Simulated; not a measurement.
# AlGaAs2: the cost of one run

Computed with an electronic-structure code (DFT PBE, scalar-relativistic, plane waves, PAW, unless a step's input says otherwise).

2 further runs of the same task are left out: 2 set aside as unsound or not needed. Runs told in other sessions of the task aren't counted.

## 1. The structure to begin with

It takes space group R3m (No. 160, trigonal). The conventional cell has a = 4.057 Å, b = 4.057 Å, c = 19.872 Å, α = 90.00°, β = 90.00°, γ = 120.00°. Al (site symmetry 3m) has 4 As at 2.48 Å in its first shell of neighbours. Around Ga (site symmetry 3m) lie 4 As at 2.49 Å. Around As (site symmetry 3m) lie 1 Al at 2.48 Å and 3 Ga at 2.49 Å. Around As (site symmetry 3m) lie 3 Al at 2.48 Å and 1 Ga at 2.49 Å.

Coordinates:

```cif
data_structure
_symmetry_space_group_name_H-M 'P 1'
_symmetry_Int_Tables_number 1
_cell_length_a 7.0259
_cell_length_b 7.0259
_cell_length_c 7.0259
_cell_angle_alpha 33.564
_cell_angle_beta 33.564
_cell_angle_gamma 33.564
_cell_volume 94.43
loop_
_atom_site_label
_atom_site_type_symbol
_atom_site_fract_x
_atom_site_fract_y
_atom_site_fract_z
_atom_site_occupancy
Al1 Al 0.99973 0.99973 0.99973 1
Ga1 Ga 0.50017 0.50017 0.50017 1
As1 As 0.12464 0.12464 0.12464 1
As2 As 0.62546 0.62546 0.62546 1
```

It goes back to an entry of the Materials Project, which need not be the stable form.

This cell was relaxed beforehand with the same method: volume 23.61 Å³/atom, gap on the mesh 0.68 eV.

The host's static dielectric tensor, from an earlier linear-response run, has a mean of 14.04.

## 2. Host supercell without the defect

File input.yaml:

```yaml
crystal:
  lattice:
    - [6.0857725796, -5.8560373951, 6.6239081436]
    - [6.0857725796, 5.8560373951, -6.6239081436]
    - [-6.0857725796, 8.1984523531, 6.6239081437]
  atoms:
    - { symbol: Al, position: [0.4996018808, 0.7500663532, 0.249668234] }
    - { symbol: Al, position: [0.8329352142, 0.0833996865, 0.249668234] }
    - { symbol: Al, position: [0.3329352142, 0.8333996865, 0.499668234] }
    - { symbol: Al, position: [0.6662685475, 0.1667330199, 0.499668234] }
    - { symbol: Al, position: [0.1662685475, 0.9167330199, 0.749668234] }
    - { symbol: Al, position: [0.4996018808, 0.2500663532, 0.749668234] }
    - { symbol: Al, position: [0.9996018808, 6.63532e-05, 0.999668234] }
    - { symbol: Al, position: [0.1662685475, 0.4167330199, 0.249668234] }
    - { symbol: Al, position: [0.9996018808, 0.5000663532, 0.499668234] }
    - { symbol: Al, position: [0.8329352142, 0.5833996865, 0.749668234] }
    - { symbol: Al, position: [0.3329352142, 0.3333996865, 0.999668234] }
    - { symbol: Al, position: [0.6662685475, 0.6667330199, 0.999668234] }
    - { symbol: Ga, position: [0.7502492485, 0.8749584586, 0.6252077071] }
    - { symbol: Ga, position: [0.0835825819, 0.2082917919, 0.6252077071] }
    - { symbol: Ga, position: [0.5835825819, 0.9582917919, 0.8752077071] }
    - { symbol: Ga, position: [0.9169159152, 0.2916251252, 0.8752077071] }
    - { symbol: Ga, position: [0.4169159152, 0.0416251252, 0.1252077071] }
    - { symbol: Ga, position: [0.7502492485, 0.3749584586, 0.1252077071] }
    - { symbol: Ga, position: [0.2502492485, 0.1249584586, 0.3752077071] }
    - { symbol: Ga, position: [0.4169159152, 0.5416251252, 0.6252077071] }
    - { symbol: Ga, position: [0.2502492485, 0.6249584586, 0.8752077071] }
    - { symbol: Ga, position: [0.0835825819, 0.7082917919, 0.1252077071] }
    - { symbol: Ga, position: [0.5835825819, 0.4582917919, 0.3752077071] }
    - { symbol: Ga, position: [0.9169159152, 0.7916251252, 0.3752077071] }
    - { symbol: As, position: [0.1869579435, 0.9688403427, 0.1557982863] }
    - { symbol: As, position: [0.5202912769, 0.3021736761, 0.1557982863] }
    - { symbol: As, position: [0.0202912769, 0.0521736761, 0.4057982863] }
    - { symbol: As, position: [0.3536246102, 0.3855070094, 0.4057982863] }
    - { symbol: As, position: [0.8536246102, 0.1355070094, 0.6557982863] }
    - { symbol: As, position: [0.1869579435, 0.4688403427, 0.6557982863] }
    - { symbol: As, position: [0.6869579435, 0.2188403427, 0.9057982863] }
    - { symbol: As, position: [0.8536246102, 0.6355070094, 0.1557982863] }
    - { symbol: As, position: [0.6869579435, 0.7188403427, 0.4057982863] }
    - { symbol: As, position: [0.5202912769, 0.8021736761, 0.6557982863] }
    - { symbol: As, position: [0.0202912769, 0.5521736761, 0.9057982863] }
    - { symbol: As, position: [0.3536246102, 0.8855070094, 0.9057982863] }
    - { symbol: As, position: [0.9381924271, 0.8436345955, 0.7818270226] }
    - { symbol: As, position: [0.2715257604, 0.1769679288, 0.7818270226] }
    - { symbol: As, position: [0.7715257604, 0.9269679288, 0.0318270226] }
    - { symbol: As, position: [0.1048590938, 0.2603012622, 0.0318270226] }
    - { symbol: As, position: [0.6048590938, 0.0103012622, 0.2818270226] }
    - { symbol: As, position: [0.9381924271, 0.3436345955, 0.2818270226] }
    - { symbol: As, position: [0.4381924271, 0.0936345955, 0.5318270226] }
    - { symbol: As, position: [0.6048590938, 0.5103012622, 0.7818270226] }
    - { symbol: As, position: [0.4381924271, 0.5936345955, 0.0318270226] }
    - { symbol: As, position: [0.2715257604, 0.6769679288, 0.2818270226] }
    - { symbol: As, position: [0.7715257604, 0.4269679288, 0.5318270226] }
    - { symbol: As, position: [0.1048590938, 0.7603012622, 0.5318270226] }
basis:
  ecutwfc: 420
  xc_grid: 2
kpoints:
  mp_grid: { grid: [2, 2, 2], shift: [0.5, 0.5, 0.5] }
hamiltonian:
  xc: pbe
scf:
  occupations: { method: gaussian, width: 0.01 }
output:
  forces: true
  stress: true
  eigenvalues: true
  write_density: true
  write_potential: true
  elf: true
  volumetric_format: npy
```

On the command line:

```bash
$ dft run input.yaml --threads 4 --pin off --max-ram 10240MiB --backend cpu --events-out ev --progress --plain --runs-dir out
```

What time and memory should one allow on 4 threads of Intel Xeon 6975P-C (Granite Rapids), shared host?

About 47 s, with a peak of 6.2 GiB.
